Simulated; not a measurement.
# Cs3Ba3N: from a guess to a relaxed structure, part 2 of 3

Aim: relax a trial structure of Cs3Ba3N and see where it ends.

DFT PBE, scalar-relativistic, plane waves, PAW. The steps go on from the part before.

### Step 4. Final relaxation

Contents of input.yaml:

```yaml
crystal:
  lattice:
    - [6.64255073, 0.0, 0.0]
    - [0.0, 6.64255073, 0.0]
    - [0.0, 0.0, 6.64255073]
  atoms:
    - { symbol: Cs, position: [0.0, 0.5, 0.0] }
    - { symbol: Cs, position: [0.5, 0.0, 0.0] }
    - { symbol: Cs, position: [0.0, 0.0, 0.5] }
    - { symbol: Ba, position: [0.0, 0.5, 0.5] }
    - { symbol: Ba, position: [0.5, 0.5, 0.0] }
    - { symbol: Ba, position: [0.5, 0.0, 0.5] }
    - { symbol: "N", position: [0.5, 0.5, 0.5] }
basis:
  ecutwfc: 420
kpoints:
  mp_grid: { grid: [6, 6, 6] }
hamiltonian:
  xc: pbe
scf:
  occupations: { method: gaussian, width: 0.1 }
output:
  forces: true
  stress: true
  eigenvalues: true
  write_density: true
  write_potential: true
  elf: true
  volumetric_format: npy
relax:
  adjacent_minimum: "off"
  f_tol: 0.01
  max_steps: 80
  cell: { stress_tol: 0.05 }
```

Command:

```console
$ dft run input.yaml --threads 1 --pin off --max-ram 2048MiB --backend cpu --events-out ev --progress --plain --runs-dir out
```

The log of the run:

```text
Warning: RAYON_NUM_THREADS=1 ignored (pool sized by the plan → 1); use --threads N
Engine: dft, aarch64-unknown-linux-gnu
Pseudopotentials: kind: paw
Pseudopotential: Cs, paw, valence charge 9, recommended cutoff 420 eV (normal), Cs.paw
Pseudopotential: Ba, paw, valence charge 10, recommended cutoff 420 eV (normal), Ba.paw
Pseudopotential: N, paw, valence charge 5, recommended cutoff 420 eV (normal), N.paw
Functional definition: PBE
  parameter kappa = 0.804
  parameter beta = 0.06672455060314922
  exchange = pbe_x(kappa = kappa, mu = beta*pi^2/3)
  correlation = pbe_c(beta = beta)
Crystal: 7 atoms, lattice volume = 293.092 Å³
Basis set: ecut = 420 eV, 5743 PW (Γ), exchange–correlation on 90×90×90 points (8 copies of the dense FFT grid, shifted against one another)
Bands: 38, of which v1, the nominal top of the filled ones, is band 31 counted from 1 (30 counted from 0)
Symmetry: 48 space group operations
Space group: Pm-3m (ITA 221), of the structure as read, at distance tolerance 6.6e-5 Å
k-points: 20 of 216
Non-local potential: Cs, projectors of the file, l = 0: 3, l = 1: 2, l = 2: 2, l = 3: 2
Non-local potential: Ba, projectors of the file, l = 0: 3, l = 1: 2, l = 2: 2, l = 3: 2
Non-local potential: N, projectors of the file, l = 0: 2, l = 1: 2, l = 2: 1
PAW form: soft (Blöchl's): semilocal exchange-correlation on the pseudo side does not see the compensation charge
PAW one-centre angular grid: Cs, 194 points (default); XC on 64 Gauss nodes
PAW one-centre angular grid: Ba, 194 points (default); XC on 64 Gauss nodes
PAW one-centre angular grid: N, 110 points (default); XC on 64 Gauss nodes
Initial density: superposition of atomic densities (neutral atoms: chi_scale 0, normalization atom), corrected by the library's trained network
Initial wavefunctions: pseudopotential atomic-orbital guess
Functional: x = pbe(κ = 0.804, μ = 0.2195149727645171), c = pbe(β = 0.06672455060314922)
SCF iter   1: F=—  HF=-35237.877963 eV  |F-HF|=—  |Δ(HF+E_count)|=         —  Δρ=3.98e-3  dr2=6.65e-2  ethr=1.77e-3  ⟨swp⟩=12.8  Hψ=5123  notcnv=0
preconditioner: auto → Kerker (q_TF=auto, 2.106 Å⁻¹)  [metal: Δε(μ)=0.046 eV  Ē_g=10.388 eV  σ=0.100 eV  W_gap=0.25  n_scr=32 (ndim 8)  ℏωp=15.3 eV  f_vac=0.000  D(μ)=7.96/eV (n_scr^D=56)]
SCF iter   2: F=—  HF=-35237.878380 eV  |F-HF|=—  |Δ(HF+E_count)|=   4.18e-4  Δρ=2.52e-3  dr2=2.93e-2  ethr=1.07e-4  ⟨swp⟩=1.2  Hψ=924  notcnv=0  defer=2
SCF iter   3: F=—  HF=-35237.879978 eV  |F-HF|=—  |Δ(HF+E_count)|=   1.60e-3  Δρ=3.30e-4  dr2=6.04e-4  ethr=4.72e-5  ⟨swp⟩=2.1  Hψ=1141  notcnv=0  defer=2
SCF iter   4: F=—  HF=-35237.880056 eV  |F-HF|=—  |Δ(HF+E_count)|=   7.74e-5  Δρ=9.32e-5  dr2=8.79e-5  ethr=9.74e-7  ⟨swp⟩=2.0  Hψ=1331  notcnv=0  defer=2
SCF iter   5: F=—  HF=-35237.880284 eV  |F-HF|=—  |Δ(HF+E_count)|=   2.28e-4  Δρ=3.89e-5  dr2=1.62e-5  ethr=1.42e-7  ⟨swp⟩=2.9  Hψ=1333  notcnv=0  defer=3
SCF iter   6: F=—  HF=-35237.880283 eV  |F-HF|=—  |Δ(HF+E_count)|=   7.87e-7  Δρ=1.42e-5  dr2=1.28e-6  ethr=2.61e-8  ⟨swp⟩=2.0  Hψ=965  notcnv=0  defer=3
SCF iter   7: F=—  HF=-35237.880284 eV  |F-HF|=—  |Δ(HF+E_count)|=   7.91e-7  Δρ=4.11e-6  dr2=1.78e-7  ethr=2.07e-9  ⟨swp⟩=2.2  Hψ=1160  notcnv=0  defer=3
SCF iter   8: F=-35237.880284 eV  HF=-35237.880284 eV  |F-HF|=2.29e-9  |Δ(HF+E_count)|=   3.98e-8  Δρ=1.66e-6  dr2=1.41e-8  ethr=1.61e-10  ⟨swp⟩=15.5  Hψ=5859  notcnv=0
SCF 1 converged in 8 iterations: F = -35237.880284 eV  dr2 = 1.41e-8
relax step   1: F+E_penalty+E_count = -35237.88028406 eV  Δ(F+E_penalty+E_count) = +0.000e0 eV  max|allowed force component| = 1.604e-29 eV/Å  Δτ_max = 0.0000 Å  P = +1.396 GPa  Ω = 293.092 Å³  (8 SCF iters, dr2 threshold 1.00e-7 eV, accepted)
Crystal: 7 atoms, lattice volume = 310.166 Å³
Basis set: ecut = 420 eV, 6031 PW (Γ), exchange–correlation on 90×90×90 points (8 copies of the dense FFT grid, shifted against one another)
Initial density: handed on by an earlier stage of this run
Initial wavefunctions: those handed on with the density
iter 1 solved again at ethr=2.80e-4 eV; its pass at ethr=3.10e-3 eV (dr2=1.74e-1 eV) is discarded
SCF iter   1: F=—  HF=-35238.006745 eV  |F-HF|=—  |Δ(HF+E_count)|=         —  Δρ=5.34e-3  dr2=1.85e-1  ethr=2.80e-4  ⟨swp⟩=2.0  Hψ=4119  notcnv=0
preconditioner: auto → Kerker (q_TF=auto, 2.086 Å⁻¹)  [metal: Δε(μ)=0.026 eV  Ē_g=10.422 eV  σ=0.100 eV  W_gap=0.15  n_scr=56 (ndim 8)  ℏωp=14.9 eV  f_vac=0.000  D(μ)=9.26/eV (n_scr^D=80)]
SCF iter   2: F=—  HF=-35237.990539 eV  |F-HF|=—  |Δ(HF+E_count)|=   1.62e-2  Δρ=1.57e-3  dr2=1.75e-2  ethr=2.80e-4  ⟨swp⟩=1.9  Hψ=796  notcnv=0
SCF iter   3: F=—  HF=-35237.988362 eV  |F-HF|=—  |Δ(HF+E_count)|=   2.18e-3  Δρ=4.47e-4  dr2=1.20e-3  ethr=2.83e-5  ⟨swp⟩=2.0  Hψ=846  notcnv=0
SCF iter   4: F=—  HF=-35237.988210 eV  |F-HF|=—  |Δ(HF+E_count)|=   1.52e-4  Δρ=1.12e-4  dr2=7.65e-5  ethr=1.94e-6  ⟨swp⟩=2.0  Hψ=1202  notcnv=0
SCF iter   5: F=—  HF=-35237.988500 eV  |F-HF|=—  |Δ(HF+E_count)|=   2.89e-4  Δρ=3.81e-5  dr2=8.83e-6  ethr=1.23e-7  ⟨swp⟩=2.2  Hψ=1389  notcnv=0
SCF iter   6: F=-35237.988500 eV  HF=-35237.988500 eV  |F-HF|=2.67e-8  |Δ(HF+E_count)|=   2.36e-7  Δρ=6.21e-6  dr2=2.23e-7  ethr=1.13e-9  ⟨swp⟩=13.3  Hψ=7347  notcnv=0
SCF 2 converged in 6 iterations: F = -35237.988500 eV  dr2 = 2.23e-7
relax step   2: F+E_penalty+E_count = -35237.98849997 eV  Δ(F+E_penalty+E_count) = -1.082e-1 eV  max|allowed force component| = 4.790e-29 eV/Å  Δτ_max = 0.0000 Å  P = +0.739 GPa  Ω = 310.166 Å³  energy of the carried Pulay correction = -3.180e-3 eV  (6 SCF iters, dr2 threshold 7.00e-7 eV, accepted)
Crystal: 7 atoms, lattice volume = 331.875 Å³
Basis set: ecut = 420 eV, 6451 PW (Γ), exchange–correlation on 90×90×90 points (8 copies of the dense FFT grid, shifted against one another)
iter 1 solved again at ethr=5.73e-4 eV; its pass at ethr=3.10e-3 eV (dr2=3.55e-1 eV) is discarded
SCF iter   1: F=—  HF=-35238.079489 eV  |F-HF|=—  |Δ(HF+E_count)|=         —  Δρ=7.13e-3  dr2=3.63e-1  ethr=5.73e-4  ⟨swp⟩=2.0  Hψ=4334  notcnv=0
preconditioner: auto → Kerker (q_TF=auto, 2.063 Å⁻¹)  [metal: Δε(μ)=0.025 eV  Ē_g=7.412 eV  σ=0.100 eV  W_gap=0.14  n_scr=56 (ndim 8)  ℏωp=11.2 eV  f_vac=0.000  D(μ)=9.88/eV (n_scr^D=80)]
SCF iter   2: F=—  HF=-35238.050317 eV  |F-HF|=—  |Δ(HF+E_count)|=   2.92e-2  Δρ=2.10e-3  dr2=3.46e-2  ethr=5.73e-4  ⟨swp⟩=1.8  Hψ=805  notcnv=0
SCF iter   3: F=—  HF=-35238.047279 eV  |F-HF|=—  |Δ(HF+E_count)|=   3.04e-3  Δρ=7.00e-4  dr2=2.90e-3  ethr=5.59e-5  ⟨swp⟩=2.0  Hψ=1164  notcnv=0
SCF iter   4: F=—  HF=-35238.047116 eV  |F-HF|=—  |Δ(HF+E_count)|=   1.63e-4  Δρ=3.64e-4  dr2=9.36e-4  ethr=4.67e-6  ⟨swp⟩=2.0  Hψ=1291  notcnv=0
SCF iter   5: F=—  HF=-35238.047045 eV  |F-HF|=—  |Δ(HF+E_count)|=   7.10e-5  Δρ=5.05e-5  dr2=2.45e-5  ethr=1.51e-6  ⟨swp⟩=2.0  Hψ=897  notcnv=0
SCF iter   6: F=—  HF=-35238.047380 eV  |F-HF|=—  |Δ(HF+E_count)|=   3.35e-4  Δρ=2.51e-5  dr2=4.98e-6  ethr=3.95e-8  ⟨swp⟩=2.6  Hψ=1405  notcnv=0
SCF iter   7: F=-35238.047380 eV  HF=-35238.047380 eV  |F-HF|=2.21e-7  |Δ(HF+E_count)|=   3.15e-7  Δρ=7.84e-6  dr2=5.48e-7  ethr=1.13e-9  ⟨swp⟩=15.1  Hψ=7988  notcnv=0
SCF 3 converged in 7 iterations: F = -35238.047380 eV  dr2 = 5.48e-7
relax step   3: F+E_penalty+E_count = -35238.04737968 eV  Δ(F+E_penalty+E_count) = -5.888e-2 eV  max|allowed force component| = 4.653e-30 eV/Å  Δτ_max = 0.0000 Å  P = +0.223 GPa  Ω = 331.875 Å³  energy of the carried Pulay correction = -6.974e-3 eV  (7 SCF iters, dr2 threshold 7.00e-7 eV, accepted)
[... 12 lines left out ...]
relax step   4: F+E_penalty+E_count = -35238.05224813 eV  Δ(F+E_penalty+E_count) = -4.868e-3 eV  max|allowed force component| = 3.362e-30 eV/Å  Δτ_max = 0.0000 Å  P = -0.063 GPa  Ω = 347.723 Å³  energy of the carried Pulay correction = -9.582e-3 eV  (7 SCF iters, dr2 threshold 1.25e-7 eV, accepted)
[... 13 lines left out ...]
relax step   5: F+E_penalty+E_count = -35238.05358026 eV  Δ(F+E_penalty+E_count) = -1.332e-3 eV  max|allowed force component| = 4.395e-30 eV/Å  Δτ_max = 0.0000 Å  P = -0.002 GPa  Ω = 344.095 Å³  energy of the carried Pulay correction = -8.997e-3 eV  (7 SCF iters, dr2 threshold 9.99e-9 eV, accepted)
[... 12 lines left out ...]
relax step   6: F+E_penalty+E_count = -35238.07339560 eV  Δ(F+E_penalty+E_count) = -1.982e-2 eV  max|allowed force component| = 5.710e-30 eV/Å  Δτ_max = 0.0000 Å  P = +0.074 GPa  Ω = 344.095 Å³  stress off target by 7.42e-2 GPa  SCF on the basis re-selected at this cell (its energy is not comparable with the rows above)  (7 SCF iters)
[... 13 lines left out ...]
relax step   7: F+E_penalty+E_count = -35238.07378849 eV  Δ(F+E_penalty+E_count) = -3.929e-4 eV  max|allowed force component| = 3.522e-30 eV/Å  Δτ_max = 0.0000 Å  P = +0.009 GPa  Ω = 348.479 Å³  energy of the carried Pulay correction = -7.408e-4 eV  (7 SCF iters, dr2 threshold 1.38e-8 eV, accepted)
iter 1 solved again at ethr=3.38e-8 eV; its pass at ethr=3.10e-3 eV (dr2=2.09e-5 eV) is discarded
SCF iter   1: F=—  HF=-35238.074378 eV  |F-HF|=—  |Δ(HF+E_count)|=         —  Δρ=1.76e-5  dr2=5.32e-7  ethr=3.38e-8  ⟨swp⟩=6.2  Hψ=7741  notcnv=0
preconditioner: auto → Kerker (q_TF=auto, 2.046 Å⁻¹)  [metal: Δε(μ)=0.008 eV  Ē_g=1.382 eV  σ=0.100 eV  W_gap=0.04  n_scr=56 (ndim 8)  ℏωp=6.9 eV  f_vac=0.000  D(μ)=10.05/eV (n_scr^D=80)]
SCF iter   2: F=—  HF=-35238.074515 eV  |F-HF|=—  |Δ(HF+E_count)|=   1.38e-4  Δρ=7.69e-6  dr2=4.67e-8  ethr=8.58e-10  ⟨swp⟩=2.1  Hψ=1399  notcnv=0
SCF iter   3: F=—  HF=-35238.074516 eV  |F-HF|=—  |Δ(HF+E_count)|=   2.31e-7  Δρ=1.54e-6  dr2=2.69e-9  ethr=7.53e-11  ⟨swp⟩=2.3  Hψ=1089  notcnv=0
SCF iter   4: F=—  HF=-35238.074516 eV  |F-HF|=—  |Δ(HF+E_count)|=   1.07e-8  Δρ=1.88e-7  dr2=2.92e-10  ethr=4.34e-12  ⟨swp⟩=2.2  Hψ=1117  notcnv=0
SCF iter   5: F=—  HF=-35238.074516 eV  |F-HF|=—  |Δ(HF+E_count)|=  1.24e-10  Δρ=9.19e-8  dr2=1.06e-10  ethr=1.00e-12  ⟨swp⟩=1.3  Hψ=766  notcnv=0
iter 6 did not close the SCF: its close was put off for the readings that it lacked (scf_convergence_deferred on its scf_iter line)
SCF iter   6: F=-35238.074516 eV  HF=-35238.074516 eV  |F-HF|=2.18e-11  |Δ(HF+E_count)|=  2.91e-11  Δρ=3.83e-8  dr2=1.63e-11  ethr=1.00e-12  ⟨swp⟩=1.7  Hψ=778  notcnv=0
SCF iter   7: F=-35238.074516 eV  HF=-35238.074516 eV  |F-HF|=2.18e-11  |Δ(HF+E_count)|=    0.00e0  Δρ=1.58e-8  dr2=3.62e-12  ethr=1.00e-12  ⟨swp⟩=6.8  Hψ=3730  notcnv=0
SCF 8 converged in 7 iterations: F = -35238.074516 eV  dr2 = 3.62e-12
relax step   8: F+E_penalty+E_count = -35238.07451570 eV  Δ(F+E_penalty+E_count) = -7.272e-4 eV  max|allowed force component| = 6.471e-30 eV/Å  Δτ_max = 0.0000 Å  P = +0.010 GPa  Ω = 348.479 Å³  stress off target by 9.92e-3 GPa  SCF on the basis re-selected at this cell (its energy is not comparable with the rows above)  (7 SCF iters)
basis re-selected at this cell: Δ(F+E_penalty+E_count) = -7.272e-4 eV, ΔP = +0.001 GPa vs the last step (what re-selecting the basis moved, of the pressure what is left beyond the Pulay correction that the steps carried, after the strain that the cell walked since its last selection, with what the two solves' SCF thresholds leave and, on support functions, any second-order correction that the steps lacked; it is no measure of the basis error at this ecutwfc). This SCF's stress stands 9.92e-3 GPa from its target on what of the cell is left free (relax.cell.stress_tol is 5.00e-2 GPa) and its largest allowed force component is 6.47e-30 eV/Å (relax.f_tol is 1.00e-2 eV/Å): within both
SCF converged after 7 iterations
Free energy (F): -35238.074516 eV
Harris-Foulkes:  -35238.074516 eV  (|F-HF|=2.18e-11)
Internal energy: -35238.024247 eV  (E = F + TS)
E sigma→0 (E₀):  -35238.049381 eV
Entropy (-TS):   -0.050269 eV (-7.181 meV/atom)
Fermi energy:    6.346403 eV
--- Per-component energies (eV) ---
  E_band       = -408.217130
  E_kinetic    = 1053.234731
  E_local      = -2231.045513  (includes V_loc(G=0)·N_el)
  E_nonlocal   = 309.089367
  E_hartree    = 751.742322
  E_xc         = -1082.081770
  E_vxc        = -856.389402  (∫ρ·V_xc dr)
  E_paw        = -31003.432387  (= ΣΔE_a)
  E_vpaw       = -186.591062  (= ΣTr[D̂ρ^β])
  E_aug_tail   = 0.000070  (compensation charges beyond the density's cutoff)
  E_ewald      = -3035.531067
  E_smearing   = -0.050269  (= −TS)
  E_closure    = -0.000000  (closes the sum)
  Σ components = -35238.074516   (vs F -35238.074516, Δ=0.00e0)
--- Forces (eV/Å), atoms counted from 1 ---
  atom   1  Cs    -0.00000000     0.00000000     0.00000000
  atom   2  Cs     0.00000000    -0.00000000    -0.00000000
  atom   3  Cs    -0.00000000    -0.00000000    -0.00000000
  atom   4  Ba    -0.00000000     0.00000000     0.00000000
  atom   5  Ba     0.00000000    -0.00000000     0.00000000
  atom   6  Ba     0.00000000     0.00000000     0.00000000
  atom   7  N     -0.00000000     0.00000000     0.00000000
  max |Σ_I F_I| component: 2.56e-30 eV/Å
--- Stress (GPa, compression-positive) ---
        0.009917      -0.000000       0.000000
       -0.000000       0.009917      -0.000000
        0.000000      -0.000000       0.009917
  P = ⅓ Tr σ = 0.0099 GPa (0.099 kbar)
--- Band table (eV; the first three rows and the last of 20) ---
  k-point 0: bands = ["-22.8740", "-22.8592", "-22.8592", "-17.4263", "-17.4179", "-17.4179", "-8.4266", "-8.4266", "-8.4266", "-8.3898", "-8.3898", "-8.3898", "-7.8046", "-7.8046", "-7.8046", "-5.0916", "-4.1851", "-4.1851", "-4.1851", "-4.1517", "-4.1517", "-4.1517", "-4.0676", "-4.0676", "-4.0676", "4.5918", "5.4939", "5.4939", "5.4939", "5.7108", "5.7108", "5.7108", "6.5816", "6.5816", "6.7854", "6.7854", "6.7916", "6.7916"]
  k-point 1: bands = ["-22.8730", "-22.8600", "-22.8589", "-17.4277", "-17.4204", "-17.4190", "-8.4233", "-8.4233", "-8.3913", "-8.3913", "-8.3820", "-8.3475", "-7.8114", "-7.8055", "-7.8055", "-5.0807", "-4.2699", "-4.2451", "-4.1841", "-4.1841", "-4.1540", "-4.1540", "-4.0797", "-4.0724", "-4.0724", "4.7031", "5.4940", "5.4940", "5.5546", "5.6063", "5.8121", "5.8121", "6.4978", "6.6570", "6.7525", "6.8000", "6.9178", "6.9178"]
  k-point 2: bands = ["-22.8703", "-22.8621", "-22.8584", "-17.4315", "-17.4255", "-17.4203", "-8.4148", "-8.4148", "-8.3961", "-8.3961", "-8.2863", "-8.2587", "-7.8270", "-7.8074", "-7.8074", "-5.0590", "-4.4550", "-4.4325", "-4.1821", "-4.1821", "-4.1583", "-4.1583", "-4.0885", "-4.0823", "-4.0823", "4.8928", "5.4735", "5.4735", "5.5348", "5.7317", "6.1226", "6.1226", "6.1949", "6.3486", "6.8123", "6.8480", "7.1368", "7.1368"]
  k-point 19: bands = ["-22.8620", "-22.8620", "-22.8620", "-17.4409", "-17.4409", "-17.4409", "-8.2258", "-8.2258", "-8.2258", "-8.2151", "-8.2151", "-8.2151", "-7.9525", "-7.7643", "-7.7643", "-4.9679", "-4.6075", "-4.6075", "-4.6075", "-4.4935", "-4.4935", "-4.4935", "-4.3290", "-4.0031", "-4.0031", "5.0077", "5.0077", "5.0077", "6.5341", "6.5857", "6.5857", "6.5857", "6.9589", "7.6661", "7.6661", "7.6661", "8.0857", "8.0857"]
--- Relaxed structure (6 steps of the walk, 6 accepted, 2 SCFs on fresh bases) ---
  F+E_penalty+E_count = -35238.07451570 eV   max|allowed force component| = 6.471e-30 eV/Å   (the final SCF, on the basis selected at the relaxed cell)
  cell:  # Å, volume = 348.4795 Å³
    - [7.037078532387871, 4.975319023000359e-34, 1.7975346147614202e-33]
    - [2.5518571763130868e-33, 7.037078532387871, 1.2839532962581572e-34]
    - [2.0543252740130515e-33, 1.2839532962581572e-34, 7.037078532387871]
  atoms:
    - { symbol: Cs, position: [-3.3584892241134494e-46, 0.5, -8.789921302080204e-47] }
    - { symbol: Cs, position: [0.5, 3.833011870743218e-46, -8.238529942388184e-47] }
    - { symbol: Cs, position: [-1.2542750231520656e-46, 2.333243408969184e-46, 0.5] }
    - { symbol: Ba, position: [-1.709927950928583e-46, 0.5, 0.5] }
    - { symbol: Ba, position: [0.5, 0.5, 1.2080896489616724e-47] }
    - { symbol: Ba, position: [0.5, 6.5414045344209424e-46, 0.5] }
    - { symbol: N, position: [0.5, 0.5, 0.5] }
```

It took 2.8 min on 1 thread of Arm Neoverse V2, shared host; peak memory 0.64 GiB.

The steps of the relaxation:

| step | E - E(step 1) (eV/cell) | largest force component (eV/Å) | pressure (GPa) | volume (Å³) |
| --- | --- | --- | --- | --- |
| 1 | 0.0000 | 0.0000 | 1.40 | 293.09 |
| 2 | -0.1082 | 0.0000 | 0.74 | 310.17 |
| 3 | -0.1671 | 0.0000 | 0.22 | 331.88 |
| 4 | -0.1720 | 0.0000 | -0.06 | 347.72 |
| 5 | -0.1733 | 0.0000 | 0.00 | 344.10 |
| 6 | -0.1931 | 0.0000 | 0.07 | 344.10 |
| 7 | -0.1935 | 0.0000 | 0.01 | 348.48 |
| 8 | -0.1942 | 0.0000 | 0.01 | 348.48 |

Step 1 is the start. Steps 6, 8 each repeat the geometry before them on a plane-wave basis chosen anew, so the energy can jump there without any move.

|  | before | after | change |
| --- | --- | --- | --- |
| a (Å) | 6.643 | 7.037 | +5.9 % |
| b (Å) | 6.643 | 7.037 | +5.9 % |
| c (Å) | 6.643 | 7.037 | +5.9 % |
| volume (Å³/atom) | 41.87 | 49.78 | +18.9 % |
| shortest distance (Å) | 3.321 | 3.519 | +5.9 % |
| space group (0.01 Å) | Pm-3m | Pm-3m | same |

The run keeps the 48 symmetry operations of the start, so it could not have lowered the symmetry.

Density in a lattice plane of the grid's cell (edges 7.04 and 7.04 Å, at 0.500 of the third edge), which holds Cs and Ba and N.

Ten even steps from ' ' (-0.05 e/Å³) to '@' (3.46 e/Å³):
```
..::--::..      ..::==--::--==::..      ..::--::
----::..          ..::------::..          ..::--
......              ..........              ....
                                                
                                                
                                                
::....                                      ....
----::..            ..::--::..            ..::--
::--==::..        ..--**%%**--..        ..::==--
  ..==--..        ..==@@@@@@==..        ..--==..
::--==::..        ..--**%%**--..        ..::==--
----::..            ..::--::..            ..::--
::....                                      ....
                                                
                                                
                                                
......              ..........              ....
----::..          ..::------::..          ..::--
..::--::..      ..::==--::--==::..      ..::--::
  ..--::..      ..----..  ..----..      ..::--..
```
Columns run along the first of these edges and rows up along the second, over one cell in 24 and 20 even steps from the bottom left corner. Atoms in the plane (fractional): Cs at (1.00, 1.00), Ba at (1.00, 0.50), Ba at (0.50, 0.00), N at (0.50, 0.50).

ELF in the same plane.

Ten even steps from ' ' (0.04) to '@' (0.87):
```
..==@@@@%%::  ..**@@@@==..==@@@@**..  ::%%@@@@==
%%@@@@@@**..    ==%%@@@@@@@@@@%%==    ..**@@@@@@
@@@@%%**::      ..==##%%@@%%##==..      ::**%%@@
====--..            ..::::::..            ..--==
                                                
::::..        ..::::::::--::::::::..        ..::
%%%%##==..    ..--==**######**==--..    ..==##%%
%%@@@@%%==    ..==##%%@@@@@@%%##==..    ==%%@@@@
..==@@@@##..  ::++%%@@%%**%%@@%%++::  ..##@@@@==
    ##@@%%::  ::**%%@@++  ++@@%%**::  ::%%@@##  
..==@@@@##..  ::++%%@@%%**%%@@%%++::  ..##@@@@==
%%@@@@%%==    ..==##%%@@@@@@%%##==..    ==%%@@@@
%%%%##==..    ..--==**######**==--..    ..==##%%
::::..        ..::::::::--::::::::..        ..::
                                                
====--..            ..::::::..            ..--==
@@@@%%**::      ..==##%%@@%%##==..      ::**%%@@
%%@@@@@@**..    ==%%@@@@@@@@@@%%==    ..**@@@@@@
..==@@@@%%::  ..**@@@@==..==@@@@**..  ::%%@@@@==
    ##@@@@--  ..##@@##      ##@@##..  --@@@@##  
```
Columns run along the first of these edges and rows up along the second, over one cell in 24 and 20 even steps from the bottom left corner. Atoms in the plane (fractional): Cs at (1.00, 1.00), Ba at (1.00, 0.50), Ba at (0.50, 0.00), N at (0.50, 0.50).

Both are smooth fields of the valence electrons: close to the nuclei they are not physical.

Maxima of ELF outside the ion cores: 0.83 in the shell around N, 0.7 Å from N; 0.62 between the atoms, 3.0 Å from Cs.

[end of part 2 of 3]
